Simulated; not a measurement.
# CoIr: structure and electronic properties, part 2 of 4

This session takes CoIr and sets out to relax cell and atoms and compute bands, density of states and charges.

DFT r2SCAN, scalar-relativistic, plane waves, PAW.

## Step 3: The relaxation

input.yaml reads:

```yaml
crystal:
  lattice:
    - [1.3242119532, 0.7645341276, 4.1647751762]
    - [-1.3242119532, 0.7645341276, 4.1647751762]
    - [0.0, -1.5290682553, 4.1647751762]
  atoms:
    - { symbol: Co, position: [0.0, 0.0, 0.0], spin: 2.24 }
    - { symbol: Ir, position: [0.5, 0.5, 0.5], spin: 0.58 }
basis:
  ecutwfc: 500
kpoints:
  mp_grid: { grid: [18, 18, 18] }
hamiltonian:
  xc: r2scan
scf:
  occupations: { method: gaussian, width: 0.1 }
output:
  forces: true
  stress: true
  eigenvalues: true
  populations: true
  write_density: true
  write_potential: true
  elf: true
  volumetric_format: npy
magnetization:
  spin_polarized: true
relax:
  adjacent_minimum: "off"
  f_tol: 0.005
  max_steps: 80
  cell: { stress_tol: 0.05 }
```

Launch:

```
$ dft run input.yaml --threads 1 --pin off --max-ram 2560MiB --backend cpu --events-out ev --progress --plain --runs-dir out
```

The program printed:

```text
Warning: RAYON_NUM_THREADS=1 ignored (pool sized by the plan → 1); use --threads N
basis.fft_grid_basis auto: the FFT boxes are laid along the combinations [[1, -1, 0], [0, 1, 0], [0, -1, 1]] of the cell's own vectors, 2.648, 4.437 and 2.648 Å long. The dense box has 20×36×20 points. Along the cell's own vectors, as sized, it would have 36×36×36, 3.24 times as many. Of the 12 symmetry operations that the crystal satisfies within crystal.symmetry.tolerance (time reversal apart; of a slab, those that keep its plane) the dense box along the cell's own vectors carries 12, and the one as laid loses 8 of those. basis.fft_grid_basis: typed keeps the cell's own vectors: state it where this run's energies or levels are differenced outside the engine with another run's, or held beside a run that keeps those vectors. Those combinations have planes normal to reciprocal vector 3, as the cell's own vectors have. Each planar average written beside output.write_density, output.write_potential has a row for each plane of the box: 20. The volumetric files lie along those combinations, not along the cell's own vectors: a cube or XSF file states them, and fields.json those of NumPy files.
Engine: dft, aarch64-unknown-linux-gnu
Pseudopotentials: kind: paw
Pseudopotential: Co, paw, valence charge 17, recommended cutoff 500 eV (meta_gga), Co.paw
Pseudopotential: Ir, paw, valence charge 17, recommended cutoff 500 eV (meta_gga), Ir.paw
Functional definition: r2SCAN
  parameter k0 = 0.174
  parameter k1 = 0.065
  parameter a1 = 4.9479
  exchange = r2scan_x(k0 = k0, k1 = k1, a1 = a1)
  correlation = r2scan_c
Crystal: 2 atoms, lattice volume = 25.299 Å³
Basis set: ecut = 500 eV, 651 PW (Γ), FFT grids on a1−a2, a2, −a2+a3, exchange–correlation on 80×144×80 points (64 copies of the dense FFT grid, shifted against one another)
Bands: 23, of which v1, the nominal top of the filled ones, is band 17 counted from 1 (16 counted from 0)
Symmetry: 12 space group operations
Space group: R-3m (ITA 166), of the structure as read, at distance tolerance 2.9e-5 Å
Magnetic group: BNS 166.97 (UNI 1327), of the structure as read, at distance tolerance 2.9e-5 Å
k-points: 580 of 5832
Non-local potential: Co, projectors of the file, l = 0: 3, l = 1: 2, l = 2: 3, l = 3: 1
Non-local potential: Ir, projectors of the file, l = 0: 3, l = 1: 2, l = 2: 2, l = 3: 1
PAW form: soft (Blöchl's): semilocal exchange-correlation on the pseudo side does not see the compensation charge
PAW frozen core: Co, regenerated for the run's functional (the file was generated under x = pbe(κ = 0.804, μ = 0.2195149727645171), c = pbe(β = 0.06672455060314922))
PAW frozen core: Ir, regenerated for the run's functional (the file was generated under x = pbe(κ = 0.804, μ = 0.2195149727645171), c = pbe(β = 0.06672455060314922))
PAW one-centre angular grid: Co, 590 points (default); XC on 160 Gauss nodes
PAW one-centre angular grid: Ir, 590 points (default); XC on 160 Gauss nodes
Initial density: superposition of atomic densities (chi_scale 0.1, normalization cell)
Starting moments: Σ|m| = 2.82 μB on 2 of 2 sites
Initial wavefunctions: pseudopotential atomic-orbital guess
Functional: x = r2scan, c = r2scan; τ floored in thin density (d = 2e-4 eV/Å³)
iter 1 solved again at ethr=2.40e-3 eV; its pass at ethr=3.10e-3 eV (dr2=8.15e-1 eV) is discarded
SCF iter   1: F=—  HF=-17079.612267 eV  |F-HF|=—  |Δ(HF+E_count)|=         —  Δρ=6.52e-2 (↑2.30e-2 ↓6.52e-2)  dr2=1.01e0  dr2_τ=1.53e-2  dr2_m=1.99e-1  M=2.546 μB ∫|m|=2.661 μB  β_m=1.00  ethr=2.40e-3  ⟨swp⟩=2.1  Hψ=154882  notcnv=0
Mixer restart at iter 1: flushing history
preconditioner: auto → none  [metal: Δε(μ)=0.001 eV  Ē_g=10.574 eV  σ=0.100 eV  W_gap=0.01  n_scr=8 (ndim 8)  ℏωp=31.3 eV  f_vac=0.000  D(μ)=2.53/eV (n_scr^D=28)  sad-step TF]
SCF iter   2: F=—  HF=-17079.378243 eV  |F-HF|=—  |Δ(HF+E_count)|=   2.34e-1  Δρ=1.56e-2 (↑1.50e-2 ↓1.56e-2)  dr2=2.09e-1  dr2_τ=6.25e-3  dr2_m=2.33e-3  M=2.450 μB ∫|m|=2.673 μB  β_m=1.00  ethr=2.40e-3  ⟨swp⟩=2.9  Hψ=47627  notcnv=0  defer=15  κ⁻¹=1.0e0(r=1)
SCF iter   3: F=—  HF=-17079.705098 eV  |F-HF|=—  |Δ(HF+E_count)|=         —  Δρ=8.37e-3 (↑7.07e-3 ↓8.37e-3)  dr2=2.54e-2  dr2_τ=2.85e-3  dr2_m=2.20e-3  M=2.471 μB ∫|m|=2.726 μB  β_m=1.00  ethr=6.14e-4  ⟨swp⟩=2.6  Hψ=49906  notcnv=0  defer=1425
Mixer restart at iter 3: flushing history
SCF iter   4: F=—  HF=-17079.869381 eV  |F-HF|=—  |Δ(HF+E_count)|=   1.64e-1  Δρ=9.33e-3 (↑5.57e-3 ↓9.33e-3)  dr2=2.31e-2  dr2_τ=4.70e-4  dr2_m=1.91e-3  M=2.463 μB ∫|m|=2.727 μB  β_m=1.00  ethr=7.47e-5  ⟨swp⟩=2.5  Hψ=37398  notcnv=0  defer=1425  κ⁻¹=1.0e0(r=1)
SCF iter   5: F=—  HF=-17079.947877 eV  |F-HF|=—  |Δ(HF+E_count)|=   7.85e-2  Δρ=5.55e-3 (↑4.56e-3 ↓5.55e-3)  dr2=8.60e-3  dr2_τ=4.15e-4  dr2_m=5.06e-4  M=2.479 μB ∫|m|=2.745 μB  β_m=1.00  ethr=6.80e-5  ⟨swp⟩=2.3  Hψ=40122  notcnv=0  defer=1425  κ⁻¹=3.7e-2(r=2)
SCF iter   6: F=—  HF=-17080.078900 eV  |F-HF|=—  |Δ(HF+E_count)|=   1.31e-1  Δρ=5.11e-3 (↑2.68e-3 ↓5.11e-3)  dr2=7.71e-3  dr2_τ=1.38e-4  dr2_m=6.96e-4  M=2.492 μB ∫|m|=2.762 μB  β_m=1.00  ethr=2.53e-5  ⟨swp⟩=2.0  Hψ=51115  notcnv=0  defer=1425  κ⁻¹=7.9e-3(r=3)
SCF iter   7: F=—  HF=-17080.155663 eV  |F-HF|=—  |Δ(HF+E_count)|=   7.68e-2  Δρ=2.83e-3 (↑9.94e-4 ↓2.83e-3)  dr2=2.96e-3  dr2_τ=1.50e-5  dr2_m=3.14e-4  M=2.494 μB ∫|m|=2.766 μB  β_m=1.00  ethr=2.27e-5  ⟨swp⟩=2.0  Hψ=56141  notcnv=0  defer=1441  κ⁻¹=2.3e-4(r=4)
SCF iter   8: F=—  HF=-17080.165508 eV  |F-HF|=—  |Δ(HF+E_count)|=   9.85e-3  Δρ=5.40e-4 (↑3.73e-4 ↓5.40e-4)  dr2=9.92e-5  dr2_τ=3.51e-6  dr2_m=1.75e-5  M=2.481 μB ∫|m|=2.750 μB  β_m=1.00  ethr=8.69e-6  ⟨swp⟩=2.1  Hψ=39841  notcnv=0  defer=1436  κ⁻¹=1.3e-4(r=5)
SCF iter   9: F=—  HF=-17080.166731 eV  |F-HF|=—  |Δ(HF+E_count)|=   1.22e-3  Δρ=2.97e-4 (↑2.86e-4 ↓2.97e-4)  dr2=1.19e-5  dr2_τ=9.97e-7  dr2_m=1.38e-5  M=2.469 μB ∫|m|=2.735 μB  β_m=1.00  ethr=2.92e-7  ⟨swp⟩=2.0  Hψ=47575  notcnv=0  defer=1436  κ⁻¹=9.2e-5(r=6)
SCF iter  10: F=—  HF=-17080.166736 eV  |F-HF|=—  |Δ(HF+E_count)|=   5.23e-6  Δρ=1.55e-4 (↑1.18e-4 ↓1.55e-4)  dr2=8.55e-6  dr2_τ=2.92e-7  dr2_m=1.47e-6  M=2.467 μB ∫|m|=2.732 μB  β_m=1.00  ethr=3.51e-8  ⟨swp⟩=2.0  Hψ=46022  notcnv=0  defer=1436  κ⁻¹=4.2e-5(r=7)
SCF iter  11: F=—  HF=-17080.166733 eV  |F-HF|=—  |Δ(HF+E_count)|=   2.60e-6  Δρ=1.41e-4 (↑1.07e-4 ↓1.41e-4)  dr2=3.09e-6  dr2_τ=3.44e-7  dr2_m=1.67e-6  M=2.468 μB ∫|m|=2.733 μB  β_m=1.00  ethr=2.52e-8  ⟨swp⟩=1.6  Hψ=32670  notcnv=0  defer=1436  κ⁻¹=2.0e-6(r=8)
SCF iter  12: F=—  HF=-17080.166744 eV  |F-HF|=—  |Δ(HF+E_count)|=   1.08e-5  Δρ=1.30e-4 (↑8.20e-5 ↓1.30e-4)  dr2=2.45e-6  dr2_τ=1.63e-7  dr2_m=8.51e-7  M=2.471 μB ∫|m|=2.736 μB  β_m=1.00  ethr=9.09e-9  ⟨swp⟩=2.0  Hψ=46314  notcnv=0  defer=1436  κ⁻¹=4.1e-6(r=8)
SCF iter  13: F=—  HF=-17080.166759 eV  |F-HF|=—  |Δ(HF+E_count)|=   1.49e-5  Δρ=9.28e-5 (↑5.43e-5 ↓9.28e-5)  dr2=9.74e-7  dr2_τ=6.33e-8  dr2_m=2.25e-7  M=2.473 μB ∫|m|=2.738 μB  β_m=1.00  ethr=7.21e-9  ⟨swp⟩=2.0  Hψ=46486  notcnv=0  defer=1436  κ⁻¹=1.3e-6(r=8)
SCF iter  14: F=—  HF=-17080.166766 eV  |F-HF|=—  |Δ(HF+E_count)|=   6.76e-6  Δρ=8.42e-5 (↑4.86e-5 ↓8.42e-5)  dr2=7.52e-7  dr2_τ=3.08e-8  dr2_m=1.64e-7  M=2.474 μB ∫|m|=2.738 μB  β_m=1.00  ethr=2.86e-9  ⟨swp⟩=2.1  Hψ=42766  notcnv=0  defer=1436  κ⁻¹=1.8e-6(r=8)
SCF iter  15: F=—  HF=-17080.166777 eV  |F-HF|=—  |Δ(HF+E_count)|=   1.09e-5  Δρ=6.01e-5 (↑3.84e-5 ↓6.01e-5)  dr2=3.11e-7  dr2_τ=2.02e-8  dr2_m=1.13e-7  M=2.475 μB ∫|m|=2.740 μB  β_m=1.00  ethr=2.21e-9  ⟨swp⟩=2.0  Hψ=46717  notcnv=0  defer=1436  κ⁻¹=6.6e-6(r=8)
SCF iter  16: F=—  HF=-17080.166787 eV  |F-HF|=—  |Δ(HF+E_count)|=   1.04e-5  Δρ=4.00e-5 (↑3.20e-5 ↓4.00e-5)  dr2=1.19e-7  dr2_τ=1.51e-8  dr2_m=1.91e-7  M=2.478 μB ∫|m|=2.742 μB  β_m=1.00  ethr=9.16e-10  ⟨swp⟩=2.7  Hψ=51617  notcnv=0  defer=1437  κ⁻¹=1.2e-4(r=8)
SCF iter  17: F=—  HF=-17080.166789 eV  |F-HF|=—  |Δ(HF+E_count)|=   1.71e-6  Δρ=3.56e-5 (↑2.86e-5 ↓3.56e-5)  dr2=1.08e-7  dr2_τ=1.05e-8  dr2_m=1.60e-7  M=2.479 μB ∫|m|=2.743 μB  β_m=1.00  ethr=3.51e-10  ⟨swp⟩=2.0  Hψ=46812  notcnv=0  defer=1438  κ⁻¹=9.4e-5(r=8)
SCF iter  18: F=—  HF=-17080.166791 eV  |F-HF|=—  |Δ(HF+E_count)|=   2.10e-6  Δρ=2.00e-5 (↑1.54e-5 ↓2.00e-5)  dr2=4.64e-8  dr2_τ=1.57e-9  dr2_m=3.83e-8  M=2.482 μB ∫|m|=2.746 μB  β_m=1.00  ethr=3.18e-10  ⟨swp⟩=2.9  Hψ=52401  notcnv=0  defer=1438  κ⁻¹=2.6e-4(r=8)
SCF iter  19: F=—  HF=-17080.166791 eV  |F-HF|=—  |Δ(HF+E_count)|=   6.61e-7  Δρ=1.32e-5 (↑7.28e-6 ↓1.32e-5)  dr2=2.04e-8  dr2_τ=4.04e-10  dr2_m=1.19e-8  M=2.483 μB ∫|m|=2.747 μB  β_m=1.00  ethr=1.37e-10  ⟨swp⟩=2.5  Hψ=49018  notcnv=0  defer=1438  κ⁻¹=1.3e-4(r=8)
SCF iter  20: F=—  HF=-17080.166792 eV  |F-HF|=—  |Δ(HF+E_count)|=   2.41e-7  Δρ=5.09e-6 (↑4.59e-6 ↓5.09e-6)  dr2=5.32e-9  dr2_τ=2.26e-10  dr2_m=6.19e-10  M=2.484 μB ∫|m|=2.748 μB  β_m=1.00  ethr=5.99e-11  ⟨swp⟩=3.0  Hψ=52901  notcnv=0  defer=1438  κ⁻¹=1.3e-4(r=8)
SCF iter  21: F=-17080.166792 eV  HF=-17080.166792 eV  |F-HF|=3.10e-8  |Δ(HF+E_count)|=   2.68e-8  Δρ=1.12e-5 (↑2.92e-6 ↓1.12e-5)  dr2=4.31e-8  dr2_τ=2.31e-10  dr2_m=5.60e-9  M=2.484 μB ∫|m|=2.747 μB  ethr=1.56e-11  ⟨swp⟩=8.9  Hψ=161200  notcnv=0
SCF 1 converged in 21 iterations: F = -17080.166792 eV  dr2 = 4.31e-8
relax step   1: F+E_penalty+E_count = -17080.16679163 eV  Δ(F+E_penalty+E_count) = +0.000e0 eV  max|allowed force component| = 2.735e-29 eV/Å  Δτ_max = 0.0000 Å  P = +5.374 GPa  Ω = 25.299 Å³  (21 SCF iters, dr2 threshold 1.00e-7 eV, accepted)
[... 25 lines left out ...]
relax step   2: F+E_penalty+E_count = -17080.17764338 eV  Δ(F+E_penalty+E_count) = -1.085e-2 eV  max|allowed force component| = 1.767e-28 eV/Å  Δτ_max = 0.0000 Å  P = -0.345 GPa  Ω = 25.915 Å³  energy of the carried Pulay correction = -5.523e-4 eV  (17 SCF iters, dr2 threshold 2.00e-7 eV, accepted)
[... 16 lines left out ...]
relax step   3: F+E_penalty+E_count = -17080.17786065 eV  Δ(F+E_penalty+E_count) = -2.173e-4 eV  max|allowed force component| = 2.188e-28 eV/Å  Δτ_max = 0.0000 Å  P = +0.003 GPa  Ω = 25.879 Å³  energy of the carried Pulay correction = -5.214e-4 eV  (12 SCF iters, dr2 threshold 2.00e-7 eV, accepted)
[... 24 lines left out ...]
relax step   4: F+E_penalty+E_count = -17080.17843144 eV  Δ(F+E_penalty+E_count) = -5.708e-4 eV  max|allowed force component| = 1.010e-28 eV/Å  Δτ_max = 0.0000 Å  P = +0.014 GPa  Ω = 25.879 Å³  stress off target by 4.59e-2 GPa  SCF on the basis re-selected at this cell (its energy is not comparable with the rows above)  (20 SCF iters)
basis re-selected at this cell: Δ(F+E_penalty+E_count) = -5.708e-4 eV, ΔP = +0.011 GPa vs the last step (what re-selecting the basis moved, of the pressure what is left beyond the Pulay correction that the steps carried, after the strain that the cell walked since its last selection, with what the two solves' SCF thresholds leave and, on support functions, any second-order correction that the steps lacked; it is no measure of the basis error at this ecutwfc). This SCF's stress stands 4.59e-2 GPa from its target on what of the cell is left free (relax.cell.stress_tol is 5.00e-2 GPa) and its largest allowed force component is 1.01e-28 eV/Å (relax.f_tol is 5.00e-3 eV/Å): within both
SCF converged after 20 iterations
Stability not checked: this state was not tested for a lower state beside it, because the mixer in use, unlike msr1, does not test its closes by its own steps (another_mixer; see scf.mixing.algorithm and scf.lower_state_search)
Magnetization: 2.6315 μB (18.3157 up, 15.6843 down)
Absolute magnetization: 2.8996 μB (∫|ρ↑−ρ↓|, with the PAW one-centre terms)
Spin contamination: 0.0838 ħ² per cell (⟨S²⟩ above its minimum at these occupations)
Per-site moments (μB) at R_I (Å): [(2.1500134383977274, 1.0774787452936563), (0.5838981747185731, 1.0774787452936563)]
Free energy (F): -17080.178431 eV
Harris-Foulkes:  -17080.178431 eV  (|F-HF|=3.64e-12)
Internal energy: -17080.166060 eV  (E = F + TS)
E sigma→0 (E₀):  -17080.172246 eV
Entropy (-TS):   -0.012371 eV (-6.186 meV/atom)
Fermi energy:    21.632931 eV
--- Per-component energies (eV) ---
  E_band       = -383.934558
  E_kinetic    = 1074.547640
  E_local      = -4045.381087  (includes V_loc(G=0)·N_el)
  E_nonlocal   = 532.422852
  E_hartree    = 1664.256293
  E_xc         = -412.300760
  E_vxc        = -562.299037  (∫ρ·V_xc dr)
  E_paw        = -10773.848497  (= ΣΔE_a)
  E_vpaw       = -747.078758  (= ΣTr[D̂ρ^β])
  E_aug_tail   = 0.000007  (compensation charges beyond the density's cutoff)
  E_vtau       = 35.341255  (kinetic-family band-sum trace: ∫τ·v_τ [+ j·A + Jᵃ·Aᵃ] dr)
  E_ewald      = -5119.250409
  E_core_change = -0.612100  (= ΣΔE_core)
  E_smearing   = -0.012371  (= −TS)
  E_closure    = 0.000000  (closes the sum)
  Σ components = -17080.178431   (vs F -17080.178431, Δ=0.00e0)
--- Forces (eV/Å), atoms counted from 1 ---
  atom   1  Co     0.00000000     0.00000000     0.00000000
  atom   2  Ir    -0.00000000     0.00000000    -0.00000000
  max |Σ_I F_I| component: 2.02e-28 eV/Å
--- Stress (GPa, compression-positive) ---
       -0.001270       0.000000       0.000000
        0.000000      -0.001270      -0.000000
        0.000000      -0.000000       0.045875
  P = ⅓ Tr σ = 0.0144 GPa (0.144 kbar)
--- Band table (eV; the first three rows and the last of 1160) ---
  k-point 0 ↑: bands = ["-79.1293", "-72.9687", "-40.9572", "-40.8545", "-40.8545", "-29.2417", "-28.9363", "-28.9363", "11.1785", "14.6349", "17.5585", "17.5585", "17.8809", "17.8809", "18.0664", "19.2505", "19.2505", "21.4514", "21.6665", "21.6665", "28.7642", "37.1353", "40.3061"]
  k-point 1 ↑: bands = ["-79.1289", "-72.9667", "-40.9567", "-40.8579", "-40.8553", "-29.2385", "-28.9612", "-28.9422", "11.3103", "14.7266", "17.4869", "17.6289", "17.8420", "17.9127", "18.0946", "19.1816", "19.2907", "20.5345", "21.6224", "22.6656", "28.7833", "37.3748", "40.2814"]
  k-point 2 ↑: bands = ["-79.1277", "-72.9609", "-40.9552", "-40.8678", "-40.8578", "-29.2293", "-29.0327", "-28.9591", "11.6937", "14.9901", "17.2892", "17.7200", "17.8155", "18.0053", "18.1796", "18.9873", "19.4320", "19.6619", "21.4956", "23.7897", "28.8635", "37.9049", "39.5979"]
  k-point 579 ↓: bands = ["-75.7508", "-72.5516", "-37.6145", "-37.5046", "-37.5046", "-28.6058", "-28.4430", "-28.4430", "12.4727", "14.6453", "17.8218", "18.6525", "18.6525", "20.0044", "20.8301", "20.8301", "21.8099", "21.8099", "21.9487", "21.9487", "35.2205", "37.8049", "39.2229"]
--- Relaxed structure (3 steps of the walk, 3 accepted, 1 SCFs on fresh bases) ---
  F+E_penalty+E_count = -17080.17843144 eV   max|allowed force component| = 1.010e-28 eV/Å   (the final SCF, on the basis selected at the relaxed cell)
  cell:  # Å, volume = 25.8793 Å³
    - [1.3294770039983785, 0.7675739061229663, 4.226691016236062]
    - [-1.3294770039983785, 0.7675739061229663, 4.226691016236062]
    - [2.729074868485406e-34, -1.535147812296676, 4.226691016226848]
  atoms:
    - { symbol: Co, position: [-9.445329529275927e-35, 2.5065073403855086e-36, 3.7996258250629875e-35] }
    - { symbol: Ir, position: [0.5000000000000001, 0.5000000000000001, 0.5] }
--- Löwdin populations: 2 sites ---
  site symbol       q [e]    m [muB]
     0     Co     16.5600     2.0685
     1     Ir     17.0029     0.6680
  spilling = 0.012858 (of n_electrons = 34.000000)
```

It took 13 min on 1 thread of Arm Neoverse V1, shared host; peak memory 0.96 GiB.

Relaxation path:

| step | energy from step 1 (eV/cell) | largest force component (eV/Å) | pressure (GPa) | volume (Å³) |
| --- | --- | --- | --- | --- |
| 1 | 0.0000 | 0.0000 | 5.37 | 25.30 |
| 2 | -0.0109 | 0.0000 | -0.34 | 25.91 |
| 3 | -0.0111 | 0.0000 | 0.00 | 25.88 |
| 4 | -0.0116 | 0.0000 | 0.01 | 25.88 |

Step 1 is the start. Step 4 repeats the geometry before it on a plane-wave basis chosen anew for that cell, so its energy need not be comparable with the rows above.

Lengths and angles in the start's conventional setting:

|  | before | after | change |
| --- | --- | --- | --- |
| a (Å) | 2.648 | 2.659 | +0.4 % |
| b (Å) | 2.648 | 2.659 | +0.4 % |
| c (Å) | 12.494 | 12.680 | +1.5 % |
| volume (Å³/atom) | 12.65 | 12.94 | +2.3 % |
| shortest distance (Å) | 2.583 | 2.612 | +1.1 % |
| space group (0.01 Å) | R-3m | R-3m | same |

Forces and stress were held to the start's 12 operations: a distortion of lower symmetry was not tested.

Site by site:

```
atom  moment in the atom's sphere (μB)  Löwdin electrons
 Co1                              2.15             16.56
 Ir2                              0.58             17.00
```

The Löwdin counts miss 0.44 of the 34 electrons, which the atomic orbitals do not span, so they are no charges.

Axes a, b and c in the maps are those of this run's conventional cell (a, b, c = 2.659, 2.659, 12.680 Å).

Density in a lattice plane of the grid's cell (edges 2.66 and 12.68 Å, at 0.000 of the third edge), which holds Co and Ir.

Ten even steps from '0' (0.18 e/Å³) to '9' (57.06 e/Å³):
```
000000
000000
000000
000000
000000
000000
000000
000000
000000
110001
000000
000000
000000
000000
000000
000000
000000
000000
000000
920002
```
Columns run along the first of these edges and rows up along the second, over one cell in 6 and 20 even steps from the bottom left corner. Atoms in the plane (fractional): Co at (0.00, 0.00), Ir at (1.00, 0.50).

ELF in the same plane.

Values, 12 rows by 6 columns:
```
0.18 0.22 0.30 0.30 0.30 0.22
0.35 0.29 0.38 0.50 0.38 0.29
0.22 0.25 0.30 0.31 0.30 0.25
0.32 0.21 0.17 0.23 0.17 0.21
0.31 0.32 0.30 0.25 0.30 0.32
0.27 0.65 0.39 0.36 0.39 0.65
0.31 0.32 0.30 0.25 0.30 0.32
0.32 0.21 0.17 0.23 0.17 0.21
0.22 0.25 0.30 0.31 0.30 0.25
0.35 0.29 0.38 0.50 0.38 0.29
0.18 0.22 0.30 0.30 0.30 0.22
0.98 0.72 0.18 0.27 0.18 0.72
```
Columns run along the first of these edges and rows up along the second, over one cell in 6 and 12 even steps from the bottom left corner. Atoms in the plane (fractional): Co at (0.00, 0.00), Ir at (1.00, 0.50).

Both are smooth fields of the valence electrons: close to the nuclei they are not physical.

Spin density (up less down) in a lattice plane of the grid's cell (edges 2.66 and 12.68 Å, at 0.000 of the third edge), which holds Co and Ir.

Values in e/Å³, 12 rows by 6 columns:
```
 0.01  0.00 -0.01  0.00 -0.01  0.00
 0.00  0.01  0.05  0.09  0.05  0.01
-0.01 -0.01 -0.01  0.00 -0.01 -0.01
-0.03 -0.01  0.08  0.18  0.07 -0.01
 0.03  0.02  0.00 -0.01  0.00  0.02
 0.21  0.13  0.05  0.01  0.05  0.13
 0.03  0.02  0.00 -0.01  0.00  0.02
-0.03 -0.01  0.07  0.18  0.08 -0.01
-0.01 -0.01 -0.01  0.00 -0.01 -0.01
 0.00  0.01  0.05  0.09  0.05  0.01
 0.01  0.00 -0.01  0.00 -0.01  0.00
 9.71  1.66  0.09 -0.02  0.09  1.66
```
Columns run along the first of these edges and rows up along the second, over one cell in 6 and 12 even steps from the bottom left corner. Atoms in the plane (fractional): Co at (0.00, 0.00), Ir at (1.00, 0.50).

[end of part 2 of 4]
